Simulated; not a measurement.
# GeH₄O (singlet): PBE, BLYP, r2SCAN over a scan of the distance Ge1–O2, cc-pVDZ

How well do these functionals follow the top wave-function level for GeH₄O (singlet) over a scan of the distance Ge1–O2?

The runs use an electronic-structure code, Gaussian basis; cc-pVDZ, all electrons in the functionals.

To be run: PBE, BLYP, r2SCAN, at 1.402 Å; 1.601 Å; 1.783 Å; 1.982 Å; 2.188 Å; 2.411 Å; 2.823 Å; 3.232 Å; 3.939 Å; 4.897 Å; 6.100 Å.

22 further runs of the same task are left out: 1 for a known fault of the program, 2 for a mislabelled method, 13 that didn't finish, 6 set aside as unsound or not needed.

## (1) The geometry

The geometry derives from a PBE0/def2-TZVP stationary point (not a proven minimum). One bond is set to the value named and the two fragments are kept rigid. No spin-orbit coupling is included. The filled d shell of Ge may be among the frozen orbitals whatever the setting's name suggests; the logs give the count.

6 atoms, charge 0, spin multiplicity 1.

Atoms are counted from 1 here; the program's logs count them from 0.

Bond lengths: Ge1–O2 1.783 Å, Ge1–H3 1.541 Å, Ge1–H4 1.531 Å, Ge1–H5 1.541 Å, O2–H6 0.959 Å. Angles: O2–Ge1–H3 109.9°, O2–Ge1–H4 104.3°, O2–Ge1–H5 109.9°, H3–Ge1–H4 111.4°, H3–Ge1–H5 109.7°, H4–Ge1–H5 111.4°, Ge1–O2–H6 112.7°.

No dispersion term is added.

The geometry shown and the zero of energy belong to the point 1.783 Å. The yardstick, RCCSDT(Q), and other wave-function levels (R restricted, U unrestricted, valence and pair active spaces) come from earlier runs.

## (2) PBE, 1.402 Å

Input file in.yaml:

```yaml
crystal:
  periodic: [false, false, false]
  atoms:
    - {symbol: Ge, position_ang: [0.000000, -0.007087, 0.245836]}
    - {symbol: O, position_ang: [0.000000, 0.084909, -1.153142]}
    - {symbol: H, position_ang: [1.259685, -0.755554, 0.723259]}
    - {symbol: H, position_ang: [0.000000, 1.448272, 0.720710]}
    - {symbol: H, position_ang: [-1.259685, -0.755554, 0.723259]}
    - {symbol: H, position_ang: [0.000000, -0.774206, -1.579849]}
basis:
  gaussian: {orbitals: cc-pVDZ}
hamiltonian: {xc: {name: PBE}}
output: {orbitals: {seedname: orbitals}}
```

Started as:

```bash
$ dft run in.yaml --threads 1 --pin off --events-out ev --progress --plain --max-ram 2393MiB
```

The log of the run:

```text
Functional definition: PBE
  name "PBE"
  cite "Perdew, Burke & Ernzerhof, Phys. Rev. Lett. 77, 3865 (1996) doi:10.1103/PhysRevLett.77.3865"
  parent pbe
  parameter kappa = 0.804
  parameter beta = 0.06672455060314922
  exchange = pbe_x(kappa = kappa, mu = beta*pi^2/3)
  correlation = pbe_c(beta = beta)
742 factors; their error is unknown
mean field evaluation 1: about -58608.2163 eV, gradient 6.0e1 eV
mean field evaluation 2: about -58587.8282 eV, gradient 1.2e2 eV
mean field evaluation 4: about -58614.2229 eV, gradient 2.0e0 eV
mean field evaluation 8: about -58614.2165 eV, gradient 1.9e-2 eV
mean field -58614.21653052 eV, -2154.0327273537 hartree, gradient 8.2e-5 eV, S^2 0.000000; 0 other end points of the search recorded, 0 dependent functions left out
reference -58614.21656137 eV, -2154.0327284876 hartree; 22, 22 occupied and 39, 39 virtual orbitals, 742 factors
Total energy: -58614.21656137 eV, -2154.0327284876 hartree
```

Wall time 1.2 s (1 thread of Arm Neoverse V1, shared host).

## (3) PBE, 1.601 Å

Input file in.yaml:

```yaml
crystal:
  periodic: [false, false, false]
  atoms:
    - {symbol: Ge, position_ang: [0.000000, -0.009483, 0.282279]}
    - {symbol: O, position_ang: [0.000000, 0.095570, -1.315271]}
    - {symbol: H, position_ang: [1.259685, -0.757950, 0.759701]}
    - {symbol: H, position_ang: [0.000000, 1.445876, 0.757153]}
    - {symbol: H, position_ang: [-1.259685, -0.757950, 0.759701]}
    - {symbol: H, position_ang: [0.000000, -0.763545, -1.741978]}
basis:
  gaussian: {orbitals: cc-pVDZ}
hamiltonian: {xc: {name: PBE}}
output: {orbitals: {seedname: orbitals}}
```

Same command.

The log of the run, cut to the lines that bear on the results:

```text
Functional definition: PBE
  name "PBE"
  cite "Perdew, Burke & Ernzerhof, Phys. Rev. Lett. 77, 3865 (1996) doi:10.1103/PhysRevLett.77.3865"
  parent pbe
[...]
742 factors; their error is unknown
[...]
mean field -58617.81289917 eV, -2154.1648914638 hartree, gradient 5.2e-5 eV, S^2 0.000000; 0 other end points of the search recorded, 0 dependent functions left out
reference -58617.81292998 eV, -2154.1648925959 hartree; 22, 22 occupied and 39, 39 virtual orbitals, 742 factors
Total energy: -58617.81292998 eV, -2154.1648925959 hartree
```

It took 0.99 s on 1 thread of Arm Neoverse V1, shared host.

## (4) PBE, 1.783 Å

Input file in.yaml:

```yaml
crystal:
  periodic: [false, false, false]
  atoms:
    - {symbol: Ge, position_ang: [0.000000, -0.011677, 0.315636]}
    - {symbol: O, position_ang: [0.000000, 0.105329, -1.463675]}
    - {symbol: H, position_ang: [1.259685, -0.760144, 0.793059]}
    - {symbol: H, position_ang: [0.000000, 1.443682, 0.790510]}
    - {symbol: H, position_ang: [-1.259685, -0.760144, 0.793059]}
    - {symbol: H, position_ang: [0.000000, -0.753786, -1.890382]}
basis:
  gaussian: {orbitals: cc-pVDZ}
hamiltonian: {xc: {name: PBE}}
output: {orbitals: {seedname: orbitals}}
```

Launched as before.

The log of the run, cut to the lines that bear on the results:

```text
Functional definition: PBE
  name "PBE"
  cite "Perdew, Burke & Ernzerhof, Phys. Rev. Lett. 77, 3865 (1996) doi:10.1103/PhysRevLett.77.3865"
  parent pbe
[...]
742 factors; their error is unknown
[...]
mean field -58618.60077292 eV, -2154.1938452900 hartree, gradient 1.5e-5 eV, S^2 0.000000; 0 other end points of the search recorded, 0 dependent functions left out
reference -58618.60080392 eV, -2154.1938464295 hartree; 22, 22 occupied and 39, 39 virtual orbitals, 742 factors
Total energy: -58618.60080392 eV, -2154.1938464295 hartree
```

It took 1.1 s on 1 thread of Arm Neoverse V1, shared host.

## (5) PBE, 1.982 Å

Input file in.yaml:

```yaml
crystal:
  periodic: [false, false, false]
  atoms:
    - {symbol: Ge, position_ang: [0.000000, -0.014072, 0.352050]}
    - {symbol: O, position_ang: [0.000000, 0.115982, -1.625678]}
    - {symbol: H, position_ang: [1.259685, -0.762538, 0.829473]}
    - {symbol: H, position_ang: [0.000000, 1.441287, 0.826924]}
    - {symbol: H, position_ang: [-1.259685, -0.762539, 0.829473]}
    - {symbol: H, position_ang: [0.000000, -0.743133, -2.052385]}
basis:
  gaussian: {orbitals: cc-pVDZ}
hamiltonian: {xc: {name: PBE}}
output: {orbitals: {seedname: orbitals}}
```

Launched as before.

The log of the run, cut to the lines that bear on the results:

```text
Functional definition: PBE
  name "PBE"
  cite "Perdew, Burke & Ernzerhof, Phys. Rev. Lett. 77, 3865 (1996) doi:10.1103/PhysRevLett.77.3865"
  parent pbe
[...]
742 factors; their error is unknown
[...]
mean field -58618.37231759 eV, -2154.1854497115 hartree, gradient 6.2e-5 eV, S^2 0.000000; 0 other end points of the search recorded, 0 dependent functions left out
reference -58618.37234867 eV, -2154.1854508537 hartree; 22, 22 occupied and 39, 39 virtual orbitals, 742 factors
Total energy: -58618.37234867 eV, -2154.1854508537 hartree
```

Wall time 1.2 s (1 thread of Arm Neoverse V1, shared host).

From 1.783 Å: +0.228 eV.

## (6) PBE, 2.188 Å

Input file in.yaml:

```yaml
crystal:
  periodic: [false, false, false]
  atoms:
    - {symbol: Ge, position_ang: [0.000000, -0.016552, 0.389775]}
    - {symbol: O, position_ang: [0.000000, 0.127019, -1.793510]}
    - {symbol: H, position_ang: [1.259685, -0.765019, 0.867197]}
    - {symbol: H, position_ang: [0.000000, 1.438807, 0.864649]}
    - {symbol: H, position_ang: [-1.259685, -0.765019, 0.867197]}
    - {symbol: H, position_ang: [0.000000, -0.732096, -2.220217]}
basis:
  gaussian: {orbitals: cc-pVDZ}
hamiltonian: {xc: {name: PBE}}
output: {orbitals: {seedname: orbitals}}
```

Same command.

The log of the run, cut to the lines that bear on the results:

```text
Functional definition: PBE
  name "PBE"
  cite "Perdew, Burke & Ernzerhof, Phys. Rev. Lett. 77, 3865 (1996) doi:10.1103/PhysRevLett.77.3865"
  parent pbe
[...]
742 factors; their error is unknown
[...]
mean field -58617.70897587 eV, -2154.1610723530 hartree, gradient 6.0e-5 eV, S^2 0.000000; 0 other end points of the search recorded, 0 dependent functions left out
reference -58617.70900729 eV, -2154.1610735076 hartree; 22, 22 occupied and 39, 39 virtual orbitals, 742 factors
Total energy: -58617.70900729 eV, -2154.1610735076 hartree
```

It took 1 s on 1 thread of Arm Neoverse V1, shared host.

From 1.783 Å: +0.892 eV.

## (7) PBE, 2.411 Å

Input file in.yaml:

```yaml
crystal:
  periodic: [false, false, false]
  atoms:
    - {symbol: Ge, position_ang: [0.000000, -0.019238, 0.430612]}
    - {symbol: O, position_ang: [0.000000, 0.138966, -1.975192]}
    - {symbol: H, position_ang: [1.259685, -0.767705, 0.908035]}
    - {symbol: H, position_ang: [0.000000, 1.436121, 0.905486]}
    - {symbol: H, position_ang: [-1.259685, -0.767705, 0.908035]}
    - {symbol: H, position_ang: [0.000000, -0.720149, -2.401899]}
basis:
  gaussian: {orbitals: cc-pVDZ}
magnetization: {spin_polarized: true, initial_magnetization: 0}
hamiltonian: {xc: {name: PBE}}
output: {orbitals: {seedname: orbitals}}
```

Launched as before.

The log of the run, cut to the lines that bear on the results:

```text
Functional definition: PBE
  name "PBE"
  cite "Perdew, Burke & Ernzerhof, Phys. Rev. Lett. 77, 3865 (1996) doi:10.1103/PhysRevLett.77.3865"
  parent pbe
[...]
742 factors; their error is unknown
[...]
mean field -58616.89958617 eV, -2154.1313278303 hartree, gradient 3.0e-5 eV, S^2 0.000000; 0 other end points of the search recorded, 0 dependent functions left out
reference -58616.89961779 eV, -2154.1313289920 hartree; 22, 22 occupied and 39, 39 virtual orbitals, 742 factors
Total energy: -58616.89961779 eV, -2154.1313289920 hartree
```

It took 1.8 s on 1 thread of Arm Neoverse V1, shared host.

From the report: ⟨S²⟩ of the determinant 0.000 (pure singlet: 0.00).

From 1.783 Å: +1.701 eV.

## (8) PBE, 2.823 Å

Input file in.yaml:

```yaml
crystal:
  periodic: [false, false, false]
  atoms:
    - {symbol: Ge, position_ang: [0.000000, -0.024199, 0.506061]}
    - {symbol: O, position_ang: [0.000000, 0.161039, -2.310855]}
    - {symbol: H, position_ang: [1.259685, -0.772666, 0.983484]}
    - {symbol: H, position_ang: [0.000000, 1.431160, 0.980935]}
    - {symbol: H, position_ang: [-1.259685, -0.772666, 0.983484]}
    - {symbol: H, position_ang: [0.000000, -0.698076, -2.737562]}
basis:
  gaussian: {orbitals: cc-pVDZ}
magnetization: {spin_polarized: true, initial_magnetization: 0}
hamiltonian: {xc: {name: PBE}}
output: {orbitals: {seedname: orbitals}}
```

Same command.

The log of the run, cut to the lines that bear on the results:

```text
Functional definition: PBE
  name "PBE"
  cite "Perdew, Burke & Ernzerhof, Phys. Rev. Lett. 77, 3865 (1996) doi:10.1103/PhysRevLett.77.3865"
  parent pbe
[...]
742 factors; their error is unknown
[...]
mean field -58615.61928707 eV, -2154.0842777062 hartree, gradient 2.2e-6 eV, S^2 0.000000; 5 other end points of the search recorded, 0 dependent functions left out
reference -58615.61931860 eV, -2154.0842788648 hartree; 22, 22 occupied and 39, 39 virtual orbitals, 742 factors
Total energy: -58615.61931860 eV, -2154.0842788648 hartree
```

Wall time 6.5 s (1 thread of Arm Neoverse V1, shared host).

From the report: ⟨S²⟩ of the determinant 0.000 (pure singlet: 0.00).

From 1.783 Å: +2.981 eV.

## (9) PBE, 3.232 Å

Input file in.yaml:

```yaml
crystal:
  periodic: [false, false, false]
  atoms:
    - {symbol: Ge, position_ang: [0.000000, -0.029124, 0.580961]}
    - {symbol: O, position_ang: [0.000000, 0.182951, -2.644074]}
    - {symbol: H, position_ang: [1.259685, -0.777591, 1.058383]}
    - {symbol: H, position_ang: [0.000000, 1.426235, 1.055835]}
    - {symbol: H, position_ang: [-1.259685, -0.777592, 1.058383]}
    - {symbol: H, position_ang: [0.000000, -0.676164, -3.070781]}
basis:
  gaussian: {orbitals: cc-pVDZ}
magnetization: {spin_polarized: true, initial_magnetization: 0}
hamiltonian: {xc: {name: PBE}}
output: {orbitals: {seedname: orbitals}}
```

The command is unchanged.

The log of the run, cut to the lines that bear on the results:

```text
Functional definition: PBE
  name "PBE"
  cite "Perdew, Burke & Ernzerhof, Phys. Rev. Lett. 77, 3865 (1996) doi:10.1103/PhysRevLett.77.3865"
  parent pbe
[...]
742 factors; their error is unknown
[...]
mean field -58614.85120312 eV, -2154.0560511416 hartree, gradient 7.7e-6 eV, S^2 0.495634; 9 other end points of the search recorded, 0 dependent functions left out
reference -58614.85123650 eV, -2154.0560523681 hartree; 22, 22 occupied and 39, 39 virtual orbitals, 742 factors
Total energy: -58614.85123650 eV, -2154.0560523681 hartree
```

It took 13 s on 1 thread of Arm Neoverse V1, shared host.

From the report: ⟨S²⟩ of the determinant 0.496 (pure singlet: 0.00).

From 1.783 Å: +3.750 eV.

## (10) PBE, 3.939 Å

Input file in.yaml:

```yaml
crystal:
  periodic: [false, false, false]
  atoms:
    - {symbol: Ge, position_ang: [0.000000, -0.037638, 0.710432]}
    - {symbol: O, position_ang: [0.000000, 0.220829, -3.220079]}
    - {symbol: H, position_ang: [1.259685, -0.786105, 1.187855]}
    - {symbol: H, position_ang: [0.000000, 1.417721, 1.185306]}
    - {symbol: H, position_ang: [-1.259685, -0.786106, 1.187855]}
    - {symbol: H, position_ang: [0.000000, -0.638286, -3.646786]}
basis:
  gaussian: {orbitals: cc-pVDZ}
magnetization: {spin_polarized: true, initial_magnetization: 0}
hamiltonian: {xc: {name: PBE}}
output: {orbitals: {seedname: orbitals}}
```

Same command.

The log of the run, cut to the lines that bear on the results:

```text
Functional definition: PBE
  name "PBE"
  cite "Perdew, Burke & Ernzerhof, Phys. Rev. Lett. 77, 3865 (1996) doi:10.1103/PhysRevLett.77.3865"
  parent pbe
[...]
742 factors; their error is unknown
[...]
mean field -58614.36774816 eV, -2154.0382844996 hartree, gradient 6.2e-6 eV, S^2 0.827850; 10 other end points of the search recorded, 0 dependent functions left out
reference -58614.36778302 eV, -2154.0382857806 hartree; 22, 22 occupied and 39, 39 virtual orbitals, 742 factors
Total energy: -58614.36778302 eV, -2154.0382857806 hartree
```

It took 12 s on 1 thread of Arm Neoverse V1, shared host.

From the report: ⟨S²⟩ of the determinant 0.828 (pure singlet: 0.00). The determinant is far from a pure spin state, so its energy mixes those of several spin states (harmless only where they are near-degenerate, as at dissociation).

From 1.783 Å: +4.233 eV.

## (11) PBE, 4.897 Å

Input file in.yaml:

```yaml
crystal:
  periodic: [false, false, false]
  atoms:
    - {symbol: Ge, position_ang: [0.000000, -0.049175, 0.885869]}
    - {symbol: O, position_ang: [0.000000, 0.272154, -4.000578]}
    - {symbol: H, position_ang: [1.259685, -0.797642, 1.363291]}
    - {symbol: H, position_ang: [0.000000, 1.406184, 1.360743]}
    - {symbol: H, position_ang: [-1.259685, -0.797642, 1.363291]}
    - {symbol: H, position_ang: [0.000000, -0.586961, -4.427285]}
basis:
  gaussian: {orbitals: cc-pVDZ}
magnetization: {spin_polarized: true, initial_magnetization: 0}
hamiltonian: {xc: {name: PBE}}
output: {orbitals: {seedname: orbitals}}
```

The command is unchanged.

The log of the run, cut to the lines that bear on the results:

```text
Functional definition: PBE
  name "PBE"
  cite "Perdew, Burke & Ernzerhof, Phys. Rev. Lett. 77, 3865 (1996) doi:10.1103/PhysRevLett.77.3865"
  parent pbe
[...]
742 factors; their error is unknown
[...]
mean field -58614.20225712 eV, -2154.0322028158 hartree, gradient 3.0e-6 eV, S^2 0.936243; 10 other end points of the search recorded, 0 dependent functions left out
reference -58614.20229403 eV, -2154.0322041722 hartree; 22, 22 occupied and 39, 39 virtual orbitals, 742 factors
Total energy: -58614.20229403 eV, -2154.0322041722 hartree
```

Run time: 13 s. Hardware: 1 thread of Arm Neoverse V1, shared host.

From the report: ⟨S²⟩ of the determinant 0.936 (pure singlet: 0.00). The determinant is far from a pure spin state, so its energy mixes those of several spin states (harmless only where they are near-degenerate, as at dissociation).

From 1.783 Å: +4.399 eV.

## (12) PBE, 6.100 Å

Input file in.yaml:

```yaml
crystal:
  periodic: [false, false, false]
  atoms:
    - {symbol: Ge, position_ang: [0.000000, -0.063662, 1.106172]}
    - {symbol: O, position_ang: [0.000000, 0.336604, -4.980682]}
    - {symbol: H, position_ang: [1.259685, -0.812129, 1.583594]}
    - {symbol: H, position_ang: [0.000000, 1.391697, 1.581046]}
    - {symbol: H, position_ang: [-1.259685, -0.812129, 1.583594]}
    - {symbol: H, position_ang: [0.000000, -0.522511, -5.407389]}
basis:
  gaussian: {orbitals: cc-pVDZ}
magnetization: {spin_polarized: true, initial_magnetization: 0}
hamiltonian: {xc: {name: PBE}}
output: {orbitals: {seedname: orbitals}}
```

Launched as before.

The log of the run, cut to the lines that bear on the results:

```text
Functional definition: PBE
  name "PBE"
  cite "Perdew, Burke & Ernzerhof, Phys. Rev. Lett. 77, 3865 (1996) doi:10.1103/PhysRevLett.77.3865"
  parent pbe
[...]
742 factors; their error is unknown
[...]
mean field -58614.16631837 eV, -2154.0308820912 hartree, gradient 5.3e-7 eV, S^2 0.969513; 14 other end points of the search recorded, 0 dependent functions left out
reference -58614.16635912 eV, -2154.0308835887 hartree; 22, 22 occupied and 39, 39 virtual orbitals, 742 factors
Total energy: -58614.16635912 eV, -2154.0308835887 hartree
```

It took 20 s on 1 thread of Arm Neoverse V1, shared host.

From the report: ⟨S²⟩ of the determinant 0.970 (pure singlet: 0.00). The determinant is far from a pure spin state, so its energy mixes those of several spin states (harmless only where they are near-degenerate, as at dissociation).

From 1.783 Å: +4.434 eV.

## (13) BLYP, 1.402 Å

Input file in.yaml:

```yaml
crystal:
  periodic: [false, false, false]
  atoms:
    - {symbol: Ge, position_ang: [0.000000, -0.007087, 0.245836]}
    - {symbol: O, position_ang: [0.000000, 0.084909, -1.153142]}
    - {symbol: H, position_ang: [1.259685, -0.755554, 0.723259]}
    - {symbol: H, position_ang: [0.000000, 1.448272, 0.720710]}
    - {symbol: H, position_ang: [-1.259685, -0.755554, 0.723259]}
    - {symbol: H, position_ang: [0.000000, -0.774206, -1.579849]}
basis:
  gaussian: {orbitals: cc-pVDZ}
hamiltonian: {xc: {name: BLYP}}
```

Launched as before.

The log of the run, cut to the lines that bear on the results:

```text
Functional definition: BLYP
  name "BLYP"
  cite "Becke, Phys. Rev. A 38, 3098 (1988) doi:10.1103/PhysRevA.38.3098"
  cite "Lee, Yang & Parr, Phys. Rev. B 37, 785 (1988) doi:10.1103/PhysRevB.37.785"
[...]
742 factors; their error is unknown
[...]
mean field -58625.94945689 eV, -2154.4639044448 hartree, gradient 3.0e-5 eV, S^2 0.000000; 0 other end points of the search recorded, 0 dependent functions left out
reference -58625.94974272 eV, -2154.4639149491 hartree; 22, 22 occupied and 39, 39 virtual orbitals, 742 factors
Total energy: -58625.94974272 eV, -2154.4639149491 hartree
```

It took 1.1 s on 1 thread of Arm Neoverse V1, shared host.

## (14) BLYP, 1.601 Å

Input file in.yaml:

```yaml
crystal:
  periodic: [false, false, false]
  atoms:
    - {symbol: Ge, position_ang: [0.000000, -0.009483, 0.282279]}
    - {symbol: O, position_ang: [0.000000, 0.095570, -1.315271]}
    - {symbol: H, position_ang: [1.259685, -0.757950, 0.759701]}
    - {symbol: H, position_ang: [0.000000, 1.445876, 0.757153]}
    - {symbol: H, position_ang: [-1.259685, -0.757950, 0.759701]}
    - {symbol: H, position_ang: [0.000000, -0.763545, -1.741978]}
basis:
  gaussian: {orbitals: cc-pVDZ}
hamiltonian: {xc: {name: BLYP}}
```

Same command.

The log of the run, cut to the lines that bear on the results:

```text
Functional definition: BLYP
  name "BLYP"
  cite "Becke, Phys. Rev. A 38, 3098 (1988) doi:10.1103/PhysRevA.38.3098"
  cite "Lee, Yang & Parr, Phys. Rev. B 37, 785 (1988) doi:10.1103/PhysRevB.37.785"
[...]
742 factors; their error is unknown
[...]
mean field -58629.61139726 eV, -2154.5984782715 hartree, gradient 6.5e-5 eV, S^2 0.000000; 0 other end points of the search recorded, 0 dependent functions left out
reference -58629.61168313 eV, -2154.5984887769 hartree; 22, 22 occupied and 39, 39 virtual orbitals, 742 factors
Total energy: -58629.61168313 eV, -2154.5984887769 hartree
```

Wall time 1 s (1 thread of Arm Neoverse V1, shared host).

## (15) BLYP, 1.783 Å

Input file in.yaml:

```yaml
crystal:
  periodic: [false, false, false]
  atoms:
    - {symbol: Ge, position_ang: [0.000000, -0.011677, 0.315636]}
    - {symbol: O, position_ang: [0.000000, 0.105329, -1.463675]}
    - {symbol: H, position_ang: [1.259685, -0.760144, 0.793059]}
    - {symbol: H, position_ang: [0.000000, 1.443682, 0.790510]}
    - {symbol: H, position_ang: [-1.259685, -0.760144, 0.793059]}
    - {symbol: H, position_ang: [0.000000, -0.753786, -1.890382]}
basis:
  gaussian: {orbitals: cc-pVDZ}
hamiltonian: {xc: {name: BLYP}}
```

Launched as before.

The log of the run, cut to the lines that bear on the results:

```text
Functional definition: BLYP
  name "BLYP"
  cite "Becke, Phys. Rev. A 38, 3098 (1988) doi:10.1103/PhysRevA.38.3098"
  cite "Lee, Yang & Parr, Phys. Rev. B 37, 785 (1988) doi:10.1103/PhysRevB.37.785"
[...]
742 factors; their error is unknown
[...]
mean field -58630.44875795 eV, -2154.6292507091 hartree, gradient 7.7e-5 eV, S^2 0.000000; 0 other end points of the search recorded, 0 dependent functions left out
reference -58630.44904593 eV, -2154.6292612921 hartree; 22, 22 occupied and 39, 39 virtual orbitals, 742 factors
Total energy: -58630.44904593 eV, -2154.6292612921 hartree
```

Wall time 0.96 s (1 thread of Arm Neoverse V1, shared host).

## (16) BLYP, 1.982 Å

Input file in.yaml:

```yaml
crystal:
  periodic: [false, false, false]
  atoms:
    - {symbol: Ge, position_ang: [0.000000, -0.014072, 0.352050]}
    - {symbol: O, position_ang: [0.000000, 0.115982, -1.625678]}
    - {symbol: H, position_ang: [1.259685, -0.762538, 0.829473]}
    - {symbol: H, position_ang: [0.000000, 1.441287, 0.826924]}
    - {symbol: H, position_ang: [-1.259685, -0.762539, 0.829473]}
    - {symbol: H, position_ang: [0.000000, -0.743133, -2.052385]}
basis:
  gaussian: {orbitals: cc-pVDZ}
hamiltonian: {xc: {name: BLYP}}
```

Same command.

The log of the run, cut to the lines that bear on the results:

```text
Functional definition: BLYP
  name "BLYP"
  cite "Becke, Phys. Rev. A 38, 3098 (1988) doi:10.1103/PhysRevA.38.3098"
  cite "Lee, Yang & Parr, Phys. Rev. B 37, 785 (1988) doi:10.1103/PhysRevB.37.785"
[...]
742 factors; their error is unknown
[...]
mean field -58630.26646800 eV, -2154.6225516771 hartree, gradient 5.2e-5 eV, S^2 0.000000; 0 other end points of the search recorded, 0 dependent functions left out
reference -58630.26675741 eV, -2154.6225623127 hartree; 22, 22 occupied and 39, 39 virtual orbitals, 742 factors
Total energy: -58630.26675741 eV, -2154.6225623127 hartree
```

Wall time 1.1 s (1 thread of Arm Neoverse V1, shared host).

From 1.783 Å: +0.182 eV.

(Continued in part 2 of 3.)
